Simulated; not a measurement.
# SrAlGeH: a jump into a vacancy on the Al sites, part 2 of 4

This session takes SrAlGeH and sets out to estimate the barrier for vacancy migration on the Al sites.

DFT PBE, scalar-relativistic, plane waves, PAW.

### 4 The atom set half-way, relaxed in that symmetry

input.yaml

```yaml
crystal:
  lattice:
    - [6.4051656768, -3.6980241277, 0.0]
    - [0.0, 7.3960482554, 0.0]
    - [0.0, 0.0, 9.9468484961]
  atoms:
    - { symbol: Sr, position: [0.0, 0.3333333333, 0.0010832023] }
    - { symbol: Sr, position: [0.0, 0.3333333333, 0.5010832023] }
    - { symbol: Sr, position: [0.6666666667, 0.6666666667, 0.0010832023] }
    - { symbol: Sr, position: [0.6666666667, 0.6666666667, 0.5010832023] }
    - { symbol: Sr, position: [0.3333333333, 1.0, 0.0010832023] }
    - { symbol: Sr, position: [0.3333333333, 1.0, 0.5010832023] }
    - { symbol: Al, position: [0.3333333333, 0.6666666667, 0.7291434104] }
    - { symbol: Al, position: [0.0, 0.0, 0.2291434104] }
    - { symbol: Al, position: [0.0, 0.0, 0.7291434104] }
    - { symbol: Al, position: [1.0, 0.5, 0.2291434104] }
    - { symbol: Al, position: [0.6666666667, 0.3333333333, 0.7291434104] }
    - { symbol: Ge, position: [0.3333333333, 0.3333333333, 0.2810257108] }
    - { symbol: Ge, position: [0.3333333333, 0.3333333333, 0.7810257108] }
    - { symbol: Ge, position: [0.0, 0.6666666667, 0.2810257108] }
    - { symbol: Ge, position: [0.0, 0.6666666667, 0.7810257108] }
    - { symbol: Ge, position: [0.6666666667, 1.0, 0.2810257108] }
    - { symbol: Ge, position: [0.6666666667, 1.0, 0.7810257108] }
    - { symbol: H, position: [0.0, 0.0, 0.0533466765] }
    - { symbol: H, position: [0.0, 0.0, 0.5533466765] }
    - { symbol: H, position: [0.6666666667, 0.3333333333, 0.0533466765] }
    - { symbol: H, position: [0.6666666667, 0.3333333333, 0.5533466765] }
    - { symbol: H, position: [0.3333333333, 0.6666666667, 0.0533466765] }
    - { symbol: H, position: [0.3333333333, 0.6666666667, 0.5533466765] }
basis:
  ecutwfc: 420
kpoints:
  mp_grid: { grid: [6, 6, 2] }
hamiltonian:
  xc: pbe
scf:
  occupations: { method: gaussian, width: 0.05 }
output:
  forces: true
  stress: true
  eigenvalues: true
  write_density: true
  write_potential: true
  elf: true
  volumetric_format: npy
relax:
  adjacent_minimum: "off"
  f_tol: 0.02
  max_steps: 60
  escape_saddle: false
```

Launch:

```sh
> dft run input.yaml --threads 4 --pin off --max-ram 9216MiB --backend cpu --events-out ev --progress --plain --runs-dir out
```

The program printed:

```text
Warning: output.stress: scf.convergence.dr2_threshold = 1e-7 eV (the SCF's general default) is looser than the 2.3e-9 eV advised for a printed stress (1e-10 eV for each atom of the cell: 23). What an SCF threshold leaves in a stress goes as its square root, and in the free energy as the threshold itself, and one threshold admits the most on a small cell: of the crystals measured, under no hybrid functional and no lock of the moments, on runs that ended without the residual-converged pass, on stresses that held no estimate of that error, the worst erred by over 100 MPa in a component at 1e-7 eV an atom and by under 5 at 1e-10. Every solve of this run answers to scf.convergence.dr2_threshold, and the tensor of one is reported: a single SCF on the reported geometry and on this run's grids (its basis.xc_grid and basis.ecutrho_ratio typed), with scf.convergence.dr2_threshold at 2.3e-9 eV or tighter, prints it and tightens no other solve. Else set scf.convergence.dr2_threshold to 2.3e-9 eV or tighter. The threshold is an SCF's pass mark: one that does not reach it within its budget of iterations ends unconverged, or closes short of it on a stop that the run arms, and scf.convergence.dr2_threshold's page says what that costs each kind of run
Warning: RAYON_NUM_THREADS=4 ignored (pool sized by the plan → 4); use --threads N
Engine: dft, x86_64-unknown-linux-gnu
Pseudopotentials: kind: paw
Pseudopotential: Sr, paw, valence charge 10, recommended cutoff 420 eV (normal), Sr.paw
Pseudopotential: Al, paw, valence charge 3, recommended cutoff 420 eV (normal), Al.paw
Pseudopotential: Ge, paw, valence charge 14, recommended cutoff 420 eV (normal), Ge.paw
Pseudopotential: H, paw, valence charge 1, recommended cutoff 420 eV (normal), H.paw
Functional definition: PBE
  parameter kappa = 0.804
  parameter beta = 0.06672455060314922
  exchange = pbe_x(kappa = kappa, mu = beta*pi^2/3)
  correlation = pbe_c(beta = beta)
Crystal: 23 atoms, lattice volume = 471.211 Å³
Basis set: ecut = 420 eV, 9261 PW (Γ), exchange–correlation on 100×100×144 points (8 copies of the dense FFT grid, shifted against one another)
Bands: 106, of which v1, the nominal top of the filled ones, is band 83 counted from 1 (82 counted from 0)
Symmetry: 2 space group operations
Space group: Cm (ITA 8), of the structure as read, at distance tolerance 7.8e-5 Å
k-points: 26 of 72 (time reversal used)
Non-local potential: Sr, projectors of the file, l = 0: 3, l = 1: 2, l = 2: 2
Non-local potential: Al, projectors of the file, l = 0: 2, l = 1: 2, l = 2: 1
Non-local potential: Ge, projectors of the file, l = 0: 2, l = 1: 2, l = 2: 3, l = 3: 1
Non-local potential: H, projectors of the file, l = 0: 2, l = 1: 1
PAW form: soft (Blöchl's): semilocal exchange-correlation on the pseudo side does not see the compensation charge
PAW one-centre angular grid: Sr, 110 points (default); XC on 64 Gauss nodes
PAW one-centre angular grid: Al, 110 points (default); XC on 64 Gauss nodes
PAW one-centre angular grid: Ge, 590 points (default); XC on 64 Gauss nodes
PAW one-centre angular grid: H, 110 points (default); XC on 64 Gauss nodes
Initial density: superposition of atomic densities (neutral atoms: chi_scale 0, normalization atom), corrected by the library's trained network
Initial wavefunctions: pseudopotential atomic-orbital guess
Functional: x = pbe(κ = 0.804, μ = 0.2195149727645171), c = pbe(β = 0.06672455060314922)
SCF iter   1: F=—  HF=-49804.047236 eV  |F-HF|=—  |Δ(HF+E_count)|=         —  Δρ=8.42e-3  dr2=4.64e-1  ethr=1.77e-3  ⟨swp⟩=10.8  Hψ=16273  notcnv=0  defer=245
preconditioner: auto → Kerker (q_TF=auto, 2.291 Å⁻¹)  [metal: Δε(μ)=0.036 eV  Ē_g=6.748 eV  σ=0.050 eV  W_gap=0.39  n_scr=96 (ndim 8)  ℏωp=12.9 eV  f_vac=0.000  D(μ)=10.65/eV (n_scr^D=60)]
SCF iter   2: F=—  HF=-49803.996975 eV  |F-HF|=—  |Δ(HF+E_count)|=   5.03e-2  Δρ=4.58e-3  dr2=1.77e-1  ethr=2.81e-4  ⟨swp⟩=2.3  Hψ=5314  notcnv=0  defer=435
SCF iter   3: F=—  HF=-49803.972470 eV  |F-HF|=—  |Δ(HF+E_count)|=   2.45e-2  Δρ=1.22e-3  dr2=1.35e-2  ethr=1.07e-4  ⟨swp⟩=3.0  Hψ=4528  notcnv=0  defer=438
SCF iter   4: F=—  HF=-49803.966751 eV  |F-HF|=—  |Δ(HF+E_count)|=   5.72e-3  Δρ=5.73e-4  dr2=5.58e-3  ethr=8.19e-6  ⟨swp⟩=2.0  Hψ=4280  notcnv=0  defer=438
SCF iter   5: F=—  HF=-49803.966023 eV  |F-HF|=—  |Δ(HF+E_count)|=   7.29e-4  Δρ=1.70e-4  dr2=8.54e-4  ethr=3.38e-6  ⟨swp⟩=2.0  Hψ=3157  notcnv=0  defer=461
SCF iter   6: F=—  HF=-49803.965954 eV  |F-HF|=—  |Δ(HF+E_count)|=   6.82e-5  Δρ=6.21e-5  dr2=9.80e-5  ethr=5.17e-7  ⟨swp⟩=2.0  Hψ=2722  notcnv=0  defer=461
SCF iter   7: F=—  HF=-49803.965951 eV  |F-HF|=—  |Δ(HF+E_count)|=   2.95e-6  Δρ=4.41e-5  dr2=1.96e-5  ethr=5.94e-8  ⟨swp⟩=2.0  Hψ=4288  notcnv=0  defer=461
SCF iter   8: F=-49803.965939 eV  HF=-49803.965943 eV  |F-HF|=4.27e-6  |Δ(HF+E_count)|=   8.34e-6  Δρ=1.81e-5  dr2=6.00e-6  ethr=6.06e-9  ⟨swp⟩=24.8  Hψ=32926  notcnv=0
SCF 1 converged in 8 iterations: F = -49803.965939 eV  dr2 = 6.00e-6
relax step   1: F+E_penalty+E_count = -49803.96593881 eV  Δ(F+E_penalty+E_count) = +0.000e0 eV  max|allowed force component| = 6.305e1 eV/Å  Δτ_max = 0.0000 Å  (8 SCF iters, dr2 threshold 1.00e-5 eV, accepted)
[... from here on, the SCF cycles and remarks between the steps are left out ...]
relax step   2: F+E_penalty+E_count = -49818.30816032 eV  Δ(F+E_penalty+E_count) = -1.434e1 eV  max|allowed force component| = 2.117e1 eV/Å  Δτ_max = 0.1910 Å  (6 SCF iters, dr2 threshold 1.00e-4 eV, accepted)
relax step   3: F+E_penalty+E_count = -49822.85545522 eV  Δ(F+E_penalty+E_count) = -4.547e0 eV  max|allowed force component| = 6.777e0 eV/Å  Δτ_max = 0.1938 Å  (7 SCF iters, dr2 threshold 1.00e-4 eV, accepted)
relax step   4: F+E_penalty+E_count = -49824.26175656 eV  Δ(F+E_penalty+E_count) = -1.406e0 eV  max|allowed force component| = 2.370e0 eV/Å  Δτ_max = 0.1945 Å  (6 SCF iters, dr2 threshold 1.00e-4 eV, accepted)
relax step   5: F+E_penalty+E_count = -49824.86614761 eV  Δ(F+E_penalty+E_count) = -6.044e-1 eV  max|allowed force component| = 6.713e-1 eV/Å  Δτ_max = 0.1950 Å  (6 SCF iters, dr2 threshold 1.00e-4 eV, accepted)
relax step   6: F+E_penalty+E_count = -49825.02975897 eV  Δ(F+E_penalty+E_count) = -1.636e-1 eV  max|allowed force component| = 3.607e-1 eV/Å  Δτ_max = 0.2000 Å  (7 SCF iters, dr2 threshold 3.62e-5 eV, accepted)
relax step   7: F+E_penalty+E_count = -49825.19309082 eV  Δ(F+E_penalty+E_count) = -1.633e-1 eV  max|allowed force component| = 3.266e-1 eV/Å  Δτ_max = 0.1965 Å  (7 SCF iters, dr2 threshold 1.04e-5 eV, accepted)
relax step   8: F+E_penalty+E_count = -49825.37400133 eV  Δ(F+E_penalty+E_count) = -1.809e-1 eV  max|allowed force component| = 3.385e-1 eV/Å  Δτ_max = 0.1984 Å  (7 SCF iters, dr2 threshold 3.08e-5 eV, accepted)
relax step   9: F+E_penalty+E_count = -49825.53517396 eV  Δ(F+E_penalty+E_count) = -1.612e-1 eV  max|allowed force component| = 1.559e-1 eV/Å  Δτ_max = 0.1983 Å  (6 SCF iters, dr2 threshold 9.39e-5 eV, accepted)
relax step  10: F+E_penalty+E_count = -49825.41109931 eV  Δ(F+E_penalty+E_count) = +1.241e-1 eV  max|allowed force component| = 4.969e-1 eV/Å  Δτ_max = 0.1939 Å  (8 SCF iters, dr2 threshold 5.15e-6 eV, rejected (line search))
relax step  11: F+E_penalty+E_count = -49825.57636344 eV  Δ(F+E_penalty+E_count) = -4.119e-2 eV  max|allowed force component| = 1.251e-1 eV/Å  Δτ_max = 0.0969 Å  (11 SCF iters, accepted)
relax step  12: F+E_penalty+E_count = -49825.56793382 eV  Δ(F+E_penalty+E_count) = +8.430e-3 eV  max|allowed force component| = 2.483e-1 eV/Å  Δτ_max = 0.1000 Å  (7 SCF iters, dr2 threshold 3.31e-6 eV, rejected (line search))
relax step  13: F+E_penalty+E_count = -49825.58227988 eV  Δ(F+E_penalty+E_count) = -5.916e-3 eV  max|allowed force component| = 1.030e-2 eV/Å  Δτ_max = 0.0406 Å  (7 SCF iters, accepted)
SCF converged after 7 iterations
Free energy (F): -49825.582280 eV
Harris-Foulkes:  -49825.582280 eV  (|F-HF|=2.30e-8)
Internal energy: -49825.578557 eV  (E = F + TS)
E sigma→0 (E₀):  -49825.580418 eV
Entropy (-TS):   -0.003723 eV (-0.162 meV/atom)
Fermi energy:    6.885207 eV
--- Per-component energies (eV) ---
  E_band       = -1522.016981
  E_kinetic    = 2338.700161
  E_local      = -20235.162539  (includes V_loc(G=0)·N_el)
  E_nonlocal   = 3776.214235
  E_hartree    = 8156.042466
  E_xc         = -1748.234266
  E_vxc        = -1577.474440  (∫ρ·V_xc dr)
  E_paw        = -30622.661584  (= ΣΔE_a)
  E_vpaw       = -2136.377181  (= ΣTr[D̂ρ^β])
  E_aug_tail   = -0.005175  (compensation charges beyond the density's cutoff)
  E_ewald      = -11490.471853
  E_smearing   = -0.003723  (= −TS)
  E_closure    = -0.000000  (closes the sum)
  Σ components = -49825.582280   (vs F -49825.582280, Δ=0.00e0)
--- Forces (eV/Å), atoms counted from 1 ---
  atom   1  Sr    -0.00000000     0.00584085    -0.00233359
  atom   2  Sr    -0.00000000     0.00372543     0.00203562
  atom   3  Sr    -0.00023883     0.00093745    -0.00234869
  atom   4  Sr     0.00017223     0.00191230     0.00037204
  atom   5  Sr     0.00023883     0.00093745    -0.00234869
  atom   6  Sr    -0.00017223     0.00191230     0.00037204
  atom   7  Al     0.00082174     0.00139324    -0.00164053
  atom   8  Al     0.00000000     0.00128991    -0.00286379
  atom   9  Al     0.00000000    -0.00096222    -0.00181485
  atom  10  Al     0.00000000    -0.01030282     0.00623612
  atom  11  Al    -0.00082174     0.00139324    -0.00164053
  atom  12  Ge    -0.00308689    -0.00111880    -0.00135085
  atom  13  Ge    -0.00116352     0.00071344    -0.00073523
  atom  14  Ge     0.00000000    -0.00513222     0.00145632
  atom  15  Ge    -0.00000000    -0.00300092    -0.00285555
  atom  16  Ge     0.00308689    -0.00111880    -0.00135085
  atom  17  Ge     0.00116352     0.00071344    -0.00073523
  atom  18  H      0.00000000     0.00194957     0.00412836
  atom  19  H      0.00000000    -0.00112533     0.00262668
  atom  20  H     -0.00001648     0.00046872    -0.00035605
  atom  21  H      0.00048632    -0.00045366     0.00274373
  atom  22  H      0.00001648     0.00046872    -0.00035605
  atom  23  H     -0.00048632    -0.00045366     0.00274373
  max |Σ_I F_I| component: 1.58e-5 eV/Å
--- Stress (GPa, compression-positive) ---
        0.827759      -0.000000       0.000000
       -0.000000       1.060749       0.435607
        0.000000       0.435607       1.769013
  P = ⅓ Tr σ = 1.2192 GPa (12.192 kbar)
--- Band table (eV; the first three rows and the last of 26) ---
  k-point 0: bands = ["-28.2577", "-28.2490", "-28.1654", "-28.1568", "-27.8468", "-27.7905", "-17.0198", "-16.9888", "-16.9516", "-16.8939", "-16.8811", "-16.6046", "-16.6043", "-16.5966", "-16.5949", "-16.5861", "-16.5810", "-16.5798", "-16.5754", "-16.5748", "-16.5734", "-16.5621", "-16.5584", "-16.5570", "-16.5562", "-16.5558", "-16.5558", "-16.5533", "-16.5524", "-16.5516", "-16.5494", "-16.5488", "-16.5325", "-16.5317", "-16.5279", "-16.5265", "-10.3472", "-10.3469", "-10.3222", "-10.3065", "-10.2708", "-10.2649", "-10.2582", "-10.2396", "-10.2213", "-10.2195", "-10.1695", "-10.1563", "-10.1273", "-9.9908", "-9.9384", "-9.9076", "-9.8833", "-9.8492", "-2.8542", "-2.0740", "-1.0200", "-1.0164", "-0.6942", "-0.3629", "0.5281", "0.5520", "1.1887", "1.9001", "2.6359", "2.7525", "2.9271", "3.4671", "3.4903", "3.7551", "4.9056", "4.9779", "5.2312", "5.6185", "5.8783", "5.9261", "6.0860", "6.2329", "6.2836", "6.5240", "6.6579", "7.2632", "7.4641", "7.7056", "8.0912", "8.3638", "8.6112", "8.9664", "9.1638", "9.2336", "9.4602", "9.5288", "9.9490", "9.9547", "9.9600", "10.0965", "10.4210", "10.5097", "10.6565", "10.7272", "11.2173", "11.2357", "11.3360", "11.4369", "11.4908", "11.5742"]
[... 3 lines left out ...]
--- Relaxed structure (13 steps of the walk, 11 accepted, 0 SCFs on fresh bases) ---
  F+E_penalty+E_count = -49825.58227988 eV   max|allowed force component| = 1.030e-2 eV/Å
  atoms:
    - { symbol: Sr, position: [-5.064952656299339e-18, 0.3285755499884001, -0.02937819984738301] }
    - { symbol: Sr, position: [1.0163225282567466e-17, 0.34461485269941516, 0.5589465828573954] }
    - { symbol: Sr, position: [0.6560983261176307, 0.6552864426824445, 0.014951296563955961] }
    - { symbol: Sr, position: [0.6526455725300827, 0.6642134955122615, 0.5133829114287914] }
    - { symbol: Sr, position: [0.3439016738823693, 0.9991881165648138, 0.014951296563955963] }
    - { symbol: Sr, position: [0.3473544274699173, 1.0115679229821788, 0.5133829114287914] }
    - { symbol: Al, position: [0.33934239780533454, 0.6748404740832504, 0.7651911752858113] }
    - { symbol: Al, position: [-1.6009073158208792e-18, 0.019543837332714285, 0.21877377847000837] }
    - { symbol: Al, position: [1.823329109361167e-18, -0.00803415244739588, 0.7386346534478389] }
    - { symbol: Al, position: [1.0, 0.3767245152788664, 0.26520494414394624] }
    - { symbol: Al, position: [0.6606576021946654, 0.33549807627791584, 0.7651911752858113] }
    - { symbol: Ge, position: [0.3357902505285896, 0.3621452949975579, 0.2705240131720826] }
    - { symbol: Ge, position: [0.32756150523698113, 0.3293788780940567, 0.7706234803106479] }
    - { symbol: Ge, position: [6.176640709284383e-19, 0.6984765836488873, 0.2835239896887766] }
    - { symbol: Ge, position: [3.597169138165467e-19, 0.6710849553060848, 0.7820278732989707] }
    - { symbol: Ge, position: [0.6642097494714102, 1.0263550444689682, 0.2705240131720826] }
    - { symbol: Ge, position: [0.6724384947630188, 1.0018173728570756, 0.7706234803106479] }
    - { symbol: H, position: [-2.004809386614966e-18, -0.004084388329835638, 0.04063437673541168] }
    - { symbol: H, position: [1.9701036228897817e-18, 0.0012977602133920612, 0.5636892247444331] }
    - { symbol: H, position: [0.6649091967642767, 0.329937028739079, -0.045853487629961255] }
    - { symbol: H, position: [0.6693112924620785, 0.3429278997685723, 0.5793772938989735] }
    - { symbol: H, position: [0.33509080323572304, 0.6650278319748023, -0.045853487629961255] }
    - { symbol: H, position: [0.3306887075379214, 0.6736166073064938, 0.5793772938989735] }
```

It took 4.7 min on 4 threads of Intel Xeon 6975P-C (Granite Rapids), shared host; peak memory 2 GiB.

The steps of the relaxation:

| step | energy from step 1 (eV/cell) | largest force component (eV/Å) |
| --- | --- | --- |
| 1 | 0.0000 | 63.0488 |
| 2 | -14.3422 | 21.1696 |
| 3 | -18.8895 | 6.7770 |
| 4 | -20.2958 | 2.3698 |
| 5 | -20.9002 | 0.6713 |
| 6 | -21.0638 | 0.3607 |
| 7 | -21.2272 | 0.3266 |
| 8 | -21.4081 | 0.3385 |
| 9 | -21.5692 | 0.1559 |
| 10 | -21.4452 | 0.4969 |
| 11 | -21.6104 | 0.1251 |
| 12 | -21.6020 | 0.2483 |
| 13 | -21.6163 | 0.0103 |

Step 1 is the start. Steps 10, 12 were tried and not accepted.

Density in a lattice plane of the grid's cell (edges 7.40 and 9.95 Å, at 0.000 of the third edge), which holds Sr and Al and Ge and H.

Values in e/Å³, 12 rows by 8 columns:
```
0.08 0.07 1.38 2.17 0.15 0.17 0.15 0.07
0.14 0.13 0.10 0.11 0.19 2.39 0.95 0.22
0.07 0.19 0.07 0.07 0.22 6.73 1.79 0.32
0.25 0.15 0.18 0.40 0.13 0.24 0.22 0.20
1.46 0.17 1.63 2.44 0.27 0.05 0.05 0.15
0.25 0.08 0.87 2.23 0.15 0.04 0.05 0.07
0.05 0.04 0.09 0.15 0.10 0.16 0.18 0.07
0.12 0.13 0.18 0.15 0.27 1.15 2.28 0.21
0.08 0.22 0.24 0.08 0.32 2.02 5.30 0.36
0.13 0.18 0.17 0.18 0.16 0.22 0.25 0.20
0.78 0.15 0.19 0.29 0.06 0.05 0.05 0.14
0.58 0.13 2.11 2.71 0.14 0.04 0.04 0.10
```
Columns run along the first of these edges and rows up along the second, over one cell in 8 and 12 even steps from the bottom left corner. Atoms in the plane (fractional): Sr at (0.33, 0.97), Sr at (0.34, 0.56), Al at (0.02, 0.22), Al at (0.99, 0.74), Al at (0.38, 0.27), Ge at (0.70, 0.28), Ge at (0.67, 0.78), H at (1.00, 0.04), H at (0.00, 0.56).

ELF in the same plane.

Ten even steps from ' ' (0.00) to '@' (1.00):
```
++--  ::%%**..####....==****--....==
....    ++%%%%%%==..==********==::..
------..  ::--....--++------++##**==
  ::++--..      --++==..    ==##%%::
::  ====::..  ..--++==..  ..==%%##  
    ::::..      ..==++==--==**##++  
%%##--  ..++####--..--++++**++====##
@@@@++  **%%**##%%::  ::====::::**@@
@@@@++..####  ==%%==    ....  ..##@@
@@@@::  ++%%%%%%##::  ..::::....--%%
::..      --==--..  ::++##**++::....
..........::::::--==**########++::..
--------==++====++##**++----==++++--
::--++++++--    ::##**--    ::++##++
    --**++--  ::..##**--    --**%%::
....::++**++--::++####++====++##**  
++--------======++************======
@@@@==..  ......  ..--==++==::::++@@
@@@@**  ==##%%##--    ......  ..%%@@
@@@@::::%%##--##%%::  ..::..  ..**@@
```
Columns run along the first of these edges and rows up along the second, over one cell in 18 and 20 even steps from the bottom left corner. Atoms in the plane (fractional): Sr at (0.33, 0.97), Sr at (0.34, 0.56), Al at (0.02, 0.22), Al at (0.99, 0.74), Al at (0.38, 0.27), Ge at (0.70, 0.28), Ge at (0.67, 0.78), H at (1.00, 0.04), H at (0.00, 0.56).

Both are smooth fields of the valence electrons: close to the nuclei they are not physical.

The highest ELF values outside the cores: 1.00 at H; 0.88 on the Al–Ge line, 1.1 Å from Al; 0.79 beside Ge, off the lines to its neighbours, 1.4 Å from Ge.

(Continued in part 3 of 4.)
